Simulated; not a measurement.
**AlPt: biaxial against axial strain**

This session takes AlPt and sets out to map the energy over biaxial and axial strain.

Computed with an electronic-structure code (DFT LDA, scalar-relativistic, plane waves, PAW, unless a step's input says otherwise).

### Step 1. The system as given

It takes space group Pm-3m (No. 221, cubic). Conventional cell: a = 3.092 Å, b = 3.092 Å, c = 3.092 Å, α = 90.00°, β = 90.00°, γ = 90.00°. Al (site symmetry m-3m) has 8 Pt at 2.68 Å as nearest neighbours. Around Pt (site symmetry m-3m) lie 8 Al at 2.68 Å.

As a file:

```xyz
2
Lattice="3.0915 0.0000 0.0000 0.0000 3.0915 0.0000 0.0000 0.0000 3.0915" Properties=species:S:1:pos:R:3 pbc="T T T"
Al    0.0000    0.0000    0.0000
Pt    1.5458    1.5458    1.5458
```

It goes back to an entry of the Materials Project, which need not be the stable form.

The cell is taken as given, not relaxed at this level.

### Step 2. Zero of the scan

Contents of input.yaml:

```yaml
crystal:
  lattice:
    - [3.091546, 0.0, 0.0]
    - [0.0, 3.091546, 0.0]
    - [0.0, 0.0, 3.091546]
  atoms:
    - { symbol: Al, position: [0.0, 0.0, 0.0] }
    - { symbol: Pt, position: [0.5, 0.5, 0.5] }
basis:
  ecutwfc: 420
kpoints:
  mp_grid: { grid: [16, 16, 16] }
hamiltonian:
  xc: lda
scf:
  occupations: { method: gaussian, width: 0.15 }
output:
  forces: true
  stress: true
  eigenvalues: true
```

On the command line:

```sh
$ dft run input.yaml --threads 1 --pin off --max-ram 1228MiB --backend cpu --events-out ev --progress --plain --runs-dir out
```

Standard output:

```text
Warning: RAYON_NUM_THREADS=1 ignored (pool sized by the plan → 1); use --threads N
Engine: dft, x86_64-unknown-linux-gnu
Pseudopotentials: kind: paw
Pseudopotential: Al, paw, valence charge 3, recommended cutoff 420 eV (normal), Al.paw
Pseudopotential: Pt, paw, valence charge 18, recommended cutoff 420 eV (normal), Pt.paw
Functional definition: SPW92
  exchange = slater_x
  correlation = pw_c
Crystal: 2 atoms, lattice volume = 29.548 Å³
Basis set: ecut = 420 eV, 587 PW (Γ)
Bands: 15, of which v1, the nominal top of the filled ones, is band 11 counted from 1 (10 counted from 0)
Symmetry: 48 space group operations
Space group: Pm-3m (ITA 221), of the structure as read, at distance tolerance 3.1e-5 Å
k-points: 165 of 4096
Non-local potential: Al, projectors of the file, l = 0: 2, l = 1: 2, l = 2: 1
Non-local potential: Pt, projectors of the file, l = 0: 3, l = 1: 2, l = 2: 2, l = 3: 1
PAW form: soft (Blöchl's): semilocal exchange-correlation on the pseudo side does not see the compensation charge
PAW frozen core: Al, regenerated for the run's functional, and the local potential with it (the file was generated under x = pbe(κ = 0.804, μ = 0.2195149727645171), c = pbe(β = 0.06672455060314922))
PAW frozen core: Pt, regenerated for the run's functional, and the local potential with it (the file was generated under x = pbe(κ = 0.804, μ = 0.2195149727645171), c = pbe(β = 0.06672455060314922))
PAW one-centre angular grid: Al, 110 points (default); XC on 64 Gauss nodes
PAW one-centre angular grid: Pt, 590 points (default); XC on 64 Gauss nodes
Initial density: superposition of atomic densities (neutral atoms: chi_scale 0, normalization atom), corrected by the library's trained network
Initial wavefunctions: pseudopotential atomic-orbital guess
Functional: x = slater, c = lda
SCF iter   1: F=—  HF=-12759.727389 eV  |F-HF|=—  |Δ(HF+E_count)|=         —  Δρ=4.03e-3  dr2=1.58e-3  ethr=1.77e-3  ⟨swp⟩=5.0  Hψ=11939  notcnv=0
preconditioner: auto → none  [metal: Δε(μ)=0.033 eV  Ē_g=10.211 eV  σ=0.150 eV  W_gap=0.12  n_scr=6 (ndim 8)  ℏωp=24.6 eV  f_vac=0.000  D(μ)=0.58/eV (n_scr^D=0)  sad-step TF]
SCF iter   2: F=—  HF=-12759.728064 eV  |F-HF|=—  |Δ(HF+E_count)|=   6.75e-4  Δρ=2.35e-3  dr2=7.34e-4  ethr=7.50e-6  ⟨swp⟩=2.1  Hψ=4722  notcnv=0
SCF iter   3: F=—  HF=-12759.727973 eV  |F-HF|=—  |Δ(HF+E_count)|=   9.16e-5  Δρ=3.16e-4  dr2=1.47e-5  ethr=3.49e-6  ⟨swp⟩=2.0  Hψ=4106  notcnv=0
SCF iter   4: F=—  HF=-12759.727964 eV  |F-HF|=—  |Δ(HF+E_count)|=   8.85e-6  Δρ=8.84e-5  dr2=2.77e-6  ethr=7.00e-8  ⟨swp⟩=2.0  Hψ=4150  notcnv=0
SCF iter   5: F=—  HF=-12759.727963 eV  |F-HF|=—  |Δ(HF+E_count)|=   5.58e-7  Δρ=4.20e-5  dr2=5.56e-7  ethr=1.32e-8  ⟨swp⟩=1.1  Hψ=2456  notcnv=0
SCF iter   6: F=-12759.727963 eV  HF=-12759.727963 eV  |F-HF|=2.13e-8  |Δ(HF+E_count)|=   1.39e-7  Δρ=1.05e-5  dr2=2.37e-8  ethr=4.76e-10  ⟨swp⟩=3.8  Hψ=9892  notcnv=0
SCF 1 converged in 6 iterations: F = -12759.727963 eV  dr2 = 2.37e-8
SCF converged after 6 iterations
Free energy (F): -12759.727963 eV
Harris-Foulkes:  -12759.727963 eV  (|F-HF|=2.13e-8)
Internal energy: -12759.721438 eV  (E = F + TS)
E sigma→0 (E₀):  -12759.724701 eV
Entropy (-TS):   -0.006525 eV (-3.262 meV/atom)
Fermi energy:    16.595760 eV
--- Per-component energies (eV) ---
  E_band       = -226.261765
  E_kinetic    = 664.962182
  E_local      = -2160.237942  (includes V_loc(G=0)·N_el)
  E_nonlocal   = 216.401783
  E_hartree    = 843.242427
  E_xc         = -301.420549
  E_vxc        = -334.317112  (∫ρ·V_xc dr)
  E_paw        = -9621.120032  (= ΣΔE_a)
  E_vpaw       = -299.547484  (= ΣTr[D̂ρ^β])
  E_aug_tail   = 0.000173  (compensation charges beyond the density's cutoff)
  E_ewald      = -2402.069067
  E_core_change = 0.519586  (= ΣΔE_core)
  E_smearing   = -0.006525  (= −TS)
  E_closure    = 0.000000  (closes the sum)
  Σ components = -12759.727963   (vs F -12759.727963, Δ=0.00e0)
--- Forces (eV/Å), atoms counted from 1 ---
  atom   1  Al    -0.00000000     0.00000000     0.00000000
  atom   2  Pt     0.00000000    -0.00000000    -0.00000000
  max |Σ_I F_I| component: 8.37e-29 eV/Å
--- Stress (GPa, compression-positive) ---
       -9.749455      -0.000000       0.000000
        0.000000      -9.749455       0.000000
       -0.000000       0.000000      -9.749455
  P = ⅓ Tr σ = -9.7495 GPa (-97.495 kbar)
--- Band table (eV; the first three rows and the last of 165) ---
  k-point 0: bands = ["-82.3615", "-36.4781", "-36.4781", "-36.4781", "5.0710", "11.0337", "11.0337", "13.9797", "13.9797", "13.9797", "20.4349", "20.4349", "20.4349", "25.6657", "25.6657"]
  k-point 1: bands = ["-82.3614", "-36.4810", "-36.4779", "-36.4779", "5.1427", "11.0536", "11.0605", "13.9084", "13.9084", "13.9869", "19.9838", "20.5658", "20.5658", "25.5300", "25.8104"]
  k-point 2: bands = ["-82.3612", "-36.4893", "-36.4772", "-36.4772", "5.3557", "11.1111", "11.1281", "13.7168", "13.7168", "14.0077", "18.9946", "20.9364", "20.9364", "25.1612", "25.9208"]
  k-point 164: bands = ["-82.3552", "-36.5396", "-36.5396", "-36.5396", "10.2146", "10.2146", "10.2146", "15.2823", "15.2823", "17.1093", "18.4105", "18.4105", "18.4105", "21.2854", "22.6178"]
```

It took 4 s on 1 thread of an x86-64 CPU, shared host; peak memory 0.4 GiB.

The reference gives a free energy of -12759.7280 eV, pressure -9.75 GPa, largest force 0.000 eV/Å and gap on the mesh none (metal).

### Step 3. The scan: biaxial against axial strain

The cell is strained by p along both x and y and by q along z, with fractional coordinates fixed.

### Step 4. At p = -0.030, q = -0.030

Edit input.yaml of step 2 so:

```diff
@@ -2,5 +2,5 @@
   lattice:
-    - [3.091546, 0.0, 0.0]
-    - [0.0, 3.091546, 0.0]
-    - [0.0, 0.0, 3.091546]
+    - [2.99879962, 0.0, 0.0]
+    - [0.0, 2.99879962, 0.0]
+    - [0.0, 0.0, 2.99879962]
   atoms:
```

On the command line:

```sh
$ dft run input.yaml --threads 1 --pin off --max-ram 1228MiB --backend cpu --events-out ev --progress --plain --runs-dir out
```

Standard output:

```text
Warning: RAYON_NUM_THREADS=1 ignored (pool sized by the plan → 1); use --threads N
[... 7 set-up lines as earlier in the session ...]
Crystal: 2 atoms, lattice volume = 26.968 Å³
Basis set: ecut = 420 eV, 515 PW (Γ)
Bands: 15, of which v1, the nominal top of the filled ones, is band 11 counted from 1 (10 counted from 0)
[... 1 set-up line as earlier in the session ...]
Space group: Pm-3m (ITA 221), of the structure as read, at distance tolerance 3.0e-5 Å
k-points: 165 of 4096
[... 10 set-up lines as earlier in the session ...]
SCF iter   1: F=—  HF=-12759.744699 eV  |F-HF|=—  |Δ(HF+E_count)|=         —  Δρ=4.20e-3  dr2=1.76e-3  ethr=1.77e-3  ⟨swp⟩=5.0  Hψ=12124  notcnv=0
preconditioner: auto → none  [metal: Δε(μ)=0.061 eV  Ē_g=11.048 eV  σ=0.150 eV  W_gap=0.22  n_scr=6 (ndim 8)  ℏωp=25.8 eV  f_vac=0.000  D(μ)=0.56/eV (n_scr^D=0)  sad-step TF]
SCF iter   2: F=—  HF=-12759.745384 eV  |F-HF|=—  |Δ(HF+E_count)|=   6.85e-4  Δρ=2.49e-3  dr2=8.61e-4  ethr=8.40e-6  ⟨swp⟩=2.1  Hψ=4616  notcnv=0
SCF iter   3: F=—  HF=-12759.745270 eV  |F-HF|=—  |Δ(HF+E_count)|=   1.14e-4  Δρ=3.64e-4  dr2=1.79e-5  ethr=4.10e-6  ⟨swp⟩=2.4  Hψ=4109  notcnv=0
SCF iter   4: F=—  HF=-12759.745263 eV  |F-HF|=—  |Δ(HF+E_count)|=   7.86e-6  Δρ=9.20e-5  dr2=2.68e-6  ethr=8.53e-8  ⟨swp⟩=2.0  Hψ=4148  notcnv=0
SCF iter   5: F=—  HF=-12759.745262 eV  |F-HF|=—  |Δ(HF+E_count)|=   5.85e-7  Δρ=3.73e-5  dr2=4.08e-7  ethr=1.28e-8  ⟨swp⟩=1.7  Hψ=3002  notcnv=0
SCF iter   6: F=-12759.745262 eV  HF=-12759.745262 eV  |F-HF|=1.47e-8  |Δ(HF+E_count)|=   1.08e-7  Δρ=8.52e-6  dr2=1.65e-8  ethr=4.76e-10  ⟨swp⟩=4.9  Hψ=8423  notcnv=0
SCF 1 converged in 6 iterations: F = -12759.745262 eV  dr2 = 1.65e-8
SCF converged after 6 iterations
Free energy (F): -12759.745262 eV
Harris-Foulkes:  -12759.745262 eV  (|F-HF|=1.47e-8)
Internal energy: -12759.738925 eV  (E = F + TS)
E sigma→0 (E₀):  -12759.742093 eV
Entropy (-TS):   -0.006337 eV (-3.168 meV/atom)
Fermi energy:    18.691181 eV
--- Per-component energies (eV) ---
  E_band       = -192.024212
  E_kinetic    = 670.088366
  E_local      = -2049.461958  (includes V_loc(G=0)·N_el)
  E_nonlocal   = 216.828595
  E_hartree    = 803.925967
  E_xc         = -303.569360
  E_vxc        = -337.053247  (∫ρ·V_xc dr)
  E_paw        = -9621.710425  (= ΣΔE_a)
  E_vpaw       = -300.271147  (= ΣTr[D̂ρ^β])
  E_aug_tail   = 0.000168  (compensation charges beyond the density's cutoff)
  E_ewald      = -2476.359863
  E_core_change = 0.519586  (= ΣΔE_core)
  E_smearing   = -0.006337  (= −TS)
  E_closure    = -0.000000  (closes the sum)
  Σ components = -12759.745262   (vs F -12759.745262, Δ=0.00e0)
--- Forces (eV/Å), atoms counted from 1 ---
  atom   1  Al    -0.00000000     0.00000000     0.00000000
  atom   2  Pt     0.00000000    -0.00000000    -0.00000000
  max |Σ_I F_I| component: 7.10e-29 eV/Å
--- Stress (GPa, compression-positive) ---
        9.240926       0.000000       0.000000
        0.000000       9.240926       0.000000
        0.000000       0.000000       9.240926
  P = ⅓ Tr σ = 9.2409 GPa (92.409 kbar)
--- Band table (eV; the first three rows and the last of 165) ---
  k-point 0: bands = ["-80.6192", "-34.7485", "-34.7485", "-34.7485", "6.2411", "12.3371", "12.3371", "15.7715", "15.7715", "15.7715", "22.6379", "22.6379", "22.6379", "28.0198", "28.0198"]
  k-point 1: bands = ["-80.6191", "-34.7528", "-34.7482", "-34.7482", "6.3187", "12.3599", "12.3698", "15.6887", "15.6887", "15.7801", "22.1908", "22.7819", "22.7819", "27.8483", "28.2760"]
  k-point 2: bands = ["-80.6187", "-34.7650", "-34.7472", "-34.7472", "6.5485", "12.4258", "12.4548", "15.4668", "15.4668", "15.8048", "21.1911", "23.1866", "23.1866", "27.3901", "28.5964"]
  k-point 164: bands = ["-80.6088", "-34.8378", "-34.8378", "-34.8378", "11.5043", "11.5043", "11.5043", "17.2798", "17.2798", "19.5029", "20.3258", "20.3258", "20.3258", "24.0554", "25.2797"]
```

Wall time 3.6 s (1 thread of an x86-64 CPU, shared host); peak memory 0.4 GiB.

### Step 5. At p = -0.030, q = 0.000

Edit input.yaml of step 4 so:

```diff
@@ -4,3 +4,3 @@
     - [0.0, 2.99879962, 0.0]
-    - [0.0, 0.0, 2.99879962]
+    - [0.0, 0.0, 3.091546]
   atoms:
```

On the command line:

```sh
$ dft run input.yaml --threads 1 --pin off --max-ram 1228MiB --backend cpu --events-out ev --progress --plain --runs-dir out
```

Standard output:

```text
Warning: RAYON_NUM_THREADS=1 ignored (pool sized by the plan → 1); use --threads N
[... 7 set-up lines as earlier in the session ...]
Crystal: 2 atoms, lattice volume = 27.802 Å³
Basis set: ecut = 420 eV, 539 PW (Γ)
Bands: 15, of which v1, the nominal top of the filled ones, is band 11 counted from 1 (10 counted from 0)
Symmetry: 16 space group operations
Space group: P4/mmm (ITA 123), of the structure as read, at distance tolerance 3.0e-5 Å
k-points: 405 of 4096
[... 10 set-up lines as earlier in the session ...]
SCF iter   1: F=—  HF=-12759.772072 eV  |F-HF|=—  |Δ(HF+E_count)|=         —  Δρ=4.20e-3  dr2=1.83e-3  ethr=1.77e-3  ⟨swp⟩=5.0  Hψ=29536  notcnv=0
preconditioner: auto → none  [metal: Δε(μ)=0.023 eV  Ē_g=10.772 eV  σ=0.150 eV  W_gap=0.09  n_scr=6 (ndim 8)  ℏωp=25.4 eV  f_vac=0.000  D(μ)=0.64/eV (n_scr^D=2)  sad-step TF]
SCF iter   2: F=—  HF=-12759.772715 eV  |F-HF|=—  |Δ(HF+E_count)|=   6.42e-4  Δρ=2.48e-3  dr2=8.84e-4  ethr=8.71e-6  ⟨swp⟩=2.0  Hψ=11345  notcnv=0
SCF iter   3: F=—  HF=-12759.772585 eV  |F-HF|=—  |Δ(HF+E_count)|=   1.30e-4  Δρ=3.59e-4  dr2=1.80e-5  ethr=4.21e-6  ⟨swp⟩=2.3  Hψ=10210  notcnv=0
SCF iter   4: F=—  HF=-12759.772578 eV  |F-HF|=—  |Δ(HF+E_count)|=   7.42e-6  Δρ=9.22e-5  dr2=2.82e-6  ethr=8.59e-8  ⟨swp⟩=2.0  Hψ=10230  notcnv=0
SCF iter   5: F=—  HF=-12759.772577 eV  |F-HF|=—  |Δ(HF+E_count)|=   6.15e-7  Δρ=3.61e-5  dr2=3.97e-7  ethr=1.34e-8  ⟨swp⟩=1.8  Hψ=7573  notcnv=0
SCF iter   6: F=-12759.772577 eV  HF=-12759.772577 eV  |F-HF|=1.32e-8  |Δ(HF+E_count)|=   1.05e-7  Δρ=8.36e-6  dr2=1.50e-8  ethr=4.76e-10  ⟨swp⟩=4.7  Hψ=20329  notcnv=0
SCF 1 converged in 6 iterations: F = -12759.772577 eV  dr2 = 1.50e-8
SCF converged after 6 iterations
Free energy (F): -12759.772577 eV
Harris-Foulkes:  -12759.772577 eV  (|F-HF|=1.32e-8)
Internal energy: -12759.765345 eV  (E = F + TS)
E sigma→0 (E₀):  -12759.768961 eV
Entropy (-TS):   -0.007232 eV (-3.616 meV/atom)
Fermi energy:    17.978972 eV
--- Per-component energies (eV) ---
  E_band       = -203.791925
  E_kinetic    = 668.275378
  E_local      = -2087.467785  (includes V_loc(G=0)·N_el)
  E_nonlocal   = 216.644190
  E_hartree    = 817.439280
  E_xc         = -302.834836
  E_vxc        = -336.119094  (∫ρ·V_xc dr)
  E_paw        = -9621.487760  (= ΣΔE_a)
  E_vpaw       = -299.996814  (= ΣTr[D̂ρ^β])
  E_aug_tail   = 0.000174  (compensation charges beyond the density's cutoff)
  E_ewald      = -2450.853572
  E_core_change = 0.519586  (= ΣΔE_core)
  E_smearing   = -0.007232  (= −TS)
  E_closure    = -0.000000  (closes the sum)
  Σ components = -12759.772577   (vs F -12759.772577, Δ=0.00e0)
--- Forces (eV/Å), atoms counted from 1 ---
  atom   1  Al    -0.00000000     0.00000000     0.00000000
  atom   2  Pt     0.00000000     0.00000000     0.00000000
  max |Σ_I F_I| component: 3.63e-29 eV/Å
--- Stress (GPa, compression-positive) ---
        2.265181       0.000000       0.000000
        0.000000       2.265181       0.000000
        0.000000       0.000000       1.506531
  P = ⅓ Tr σ = 2.0123 GPa (20.123 kbar)
--- Band table (eV; the first three rows and the last of 405) ---
  k-point 0: bands = ["-81.2194", "-35.3498", "-35.3403", "-35.3403", "5.8374", "11.8660", "11.9054", "15.1028", "15.1028", "15.2762", "21.2750", "22.1962", "22.1962", "27.1073", "27.1574"]
  k-point 1: bands = ["-81.2193", "-35.3528", "-35.3400", "-35.3400", "5.9099", "11.8855", "11.9274", "15.0349", "15.0349", "15.2831", "20.8731", "22.3271", "22.3271", "26.9980", "27.4990"]
  k-point 2: bands = ["-81.2191", "-35.3613", "-35.3394", "-35.3394", "6.1252", "11.9419", "11.9811", "14.8513", "14.8513", "15.3027", "19.9586", "22.6990", "22.6990", "26.5730", "28.0134"]
  k-point 404: bands = ["-81.2104", "-35.4318", "-35.4318", "-35.4062", "11.0174", "11.0866", "11.0866", "16.4880", "16.6930", "18.6908", "19.6237", "19.6945", "19.6945", "23.1278", "24.2112"]
```

Run time: 7.9 s. Hardware: 1 thread of an x86-64 CPU, shared host; peak memory 0.47 GiB.

### Step 6. Point p = -0.030, q = 0.030

Edit input.yaml of step 5 so:

```diff
@@ -4,3 +4,3 @@
     - [0.0, 2.99879962, 0.0]
-    - [0.0, 0.0, 3.091546]
+    - [0.0, 0.0, 3.18429238]
   atoms:
```

On the command line:

```sh
$ dft run input.yaml --threads 1 --pin off --max-ram 1228MiB --backend cpu --events-out ev --progress --plain --runs-dir out
```

Standard output:

```text
[... 31 lines left out ...]
SCF 1 converged in 6 iterations: F = -12759.763779 eV  dr2 = 1.48e-8
SCF converged after 6 iterations
Free energy (F): -12759.763779 eV
Harris-Foulkes:  -12759.763779 eV  (|F-HF|=1.31e-8)
Internal energy: -12759.755322 eV  (E = F + TS)
E sigma→0 (E₀):  -12759.759550 eV
Entropy (-TS):   -0.008457 eV (-4.229 meV/atom)
Fermi energy:    17.314100 eV
--- Per-component energies (eV) ---
  E_band       = -214.974167
  E_kinetic    = 666.582971
  E_local      = -2125.918755  (includes V_loc(G=0)·N_el)
  E_nonlocal   = 216.474333
  E_hartree    = 831.432542
  E_xc         = -302.141019
  E_vxc        = -335.235450  (∫ρ·V_xc dr)
  E_paw        = -9621.279091  (= ΣΔE_a)
  E_vpaw       = -299.736026  (= ΣTr[D̂ρ^β])
  E_aug_tail   = 0.000169  (compensation charges beyond the density's cutoff)
  E_ewald      = -2425.426058
  E_core_change = 0.519586  (= ΣΔE_core)
  E_smearing   = -0.008457  (= −TS)
  E_closure    = 0.000000  (closes the sum)
  Σ components = -12759.763779   (vs F -12759.763779, Δ=0.00e0)
--- Forces (eV/Å), atoms counted from 1 ---
  atom   1  Al    -0.00000000     0.00000000     0.00000000
  atom   2  Pt     0.00000000     0.00000000     0.00000000
  max |Σ_I F_I| component: 9.86e-32 eV/Å
--- Stress (GPa, compression-positive) ---
       -3.794242       0.000000       0.000000
        0.000000      -3.794242       0.000000
        0.000000       0.000000      -4.716133
  P = ⅓ Tr σ = -4.1015 GPa (-41.015 kbar)
--- Band table (eV; the first three rows and the last of 405) ---
  k-point 0: bands = ["-81.7922", "-35.9204", "-35.9047", "-35.9047", "5.4584", "11.4132", "11.4766", "14.4845", "14.4845", "14.8001", "20.0232", "21.7806", "21.7806", "25.9506", "26.3493"]
  k-point 1: bands = ["-81.7921", "-35.9225", "-35.9045", "-35.9045", "5.5265", "11.4299", "11.4897", "14.4286", "14.4286", "14.8056", "19.6574", "21.9002", "21.9002", "26.2022", "26.3972"]
  k-point 2: bands = ["-81.7920", "-35.9284", "-35.9041", "-35.9041", "5.7287", "11.4780", "11.5170", "14.2763", "14.2763", "14.8212", "18.8137", "22.2430", "22.2430", "25.8103", "27.3093"]
  k-point 404: bands = ["-81.7840", "-35.9976", "-35.9976", "-35.9539", "10.5652", "10.6894", "10.6894", "15.7360", "16.1359", "17.9347", "18.9780", "19.1038", "19.1038", "22.3011", "23.1927"]
```

Wall time 10 s (1 thread of an x86-64 CPU, shared host); peak memory 0.48 GiB.

### Step 7. At p = 0.000, q = -0.030

Edit input.yaml of step 6 so:

```diff
@@ -2,5 +2,5 @@
   lattice:
-    - [2.99879962, 0.0, 0.0]
-    - [0.0, 2.99879962, 0.0]
-    - [0.0, 0.0, 3.18429238]
+    - [3.091546, 0.0, 0.0]
+    - [0.0, 3.091546, 0.0]
+    - [0.0, 0.0, 2.99879962]
   atoms:
```

On the command line:

```sh
$ dft run input.yaml --threads 1 --pin off --max-ram 1228MiB --backend cpu --events-out ev --progress --plain --runs-dir out
```

Standard output:

```text
[... 31 lines left out ...]
SCF 1 converged in 6 iterations: F = -12759.766349 eV  dr2 = 2.19e-8
SCF converged after 6 iterations
Free energy (F): -12759.766349 eV
Harris-Foulkes:  -12759.766349 eV  (|F-HF|=1.95e-8)
Internal energy: -12759.759103 eV  (E = F + TS)
E sigma→0 (E₀):  -12759.762726 eV
Entropy (-TS):   -0.007246 eV (-3.623 meV/atom)
Fermi energy:    17.289605 eV
--- Per-component energies (eV) ---
  E_band       = -215.206927
  E_kinetic    = 666.568307
  E_local      = -2124.387991  (includes V_loc(G=0)·N_el)
  E_nonlocal   = 216.503788
  E_hartree    = 830.541089
  E_xc         = -302.119420
  E_vxc        = -335.208015  (∫ρ·V_xc dr)
  E_paw        = -9621.291965  (= ΣΔE_a)
  E_vpaw       = -299.757379  (= ΣTr[D̂ρ^β])
  E_aug_tail   = 0.000175  (compensation charges beyond the density's cutoff)
  E_ewald      = -2426.092671
  E_core_change = 0.519586  (= ΣΔE_core)
  E_smearing   = -0.007246  (= −TS)
  E_closure    = 0.000000  (closes the sum)
  Σ components = -12759.766349   (vs F -12759.766349, Δ=0.00e0)
--- Forces (eV/Å), atoms counted from 1 ---
  atom   1  Al    -0.00000000     0.00000000     0.00000000
  atom   2  Pt     0.00000000     0.00000000     0.00000000
  max |Σ_I F_I| component: 1.58e-30 eV/Å
--- Stress (GPa, compression-positive) ---
       -4.427167       0.000000       0.000000
        0.000000      -4.427167       0.000000
        0.000000       0.000000      -3.986224
  P = ⅓ Tr σ = -4.2802 GPa (-42.802 kbar)
--- Band table (eV; the first three rows and the last of 405) ---
  k-point 0: bands = ["-81.8003", "-35.9215", "-35.9215", "-35.9173", "5.4475", "11.4219", "11.4800", "14.4467", "14.6213", "14.6213", "20.8473", "20.8473", "21.7705", "26.1865", "26.4741"]
  k-point 1: bands = ["-81.8002", "-35.9215", "-35.9212", "-35.9212", "5.5242", "11.4597", "11.5032", "14.4558", "14.5346", "14.5346", "20.9916", "20.9916", "21.2676", "26.2727", "26.3301"]
  k-point 2: bands = ["-81.7998", "-35.9333", "-35.9202", "-35.9202", "5.7515", "11.5598", "11.5701", "14.3037", "14.3037", "14.4818", "20.1866", "21.3952", "21.3952", "25.9372", "26.4076"]
  k-point 404: bands = ["-81.7927", "-36.0112", "-35.9805", "-35.9805", "10.6110", "10.6110", "10.6786", "15.8382", "16.0104", "17.8934", "19.0128", "19.0128", "19.0724", "22.2050", "23.1908"]
```

Wall time 8.1 s (1 thread of an x86-64 CPU, shared host); peak memory 0.47 GiB.

(Continued in part 2 of 2.)
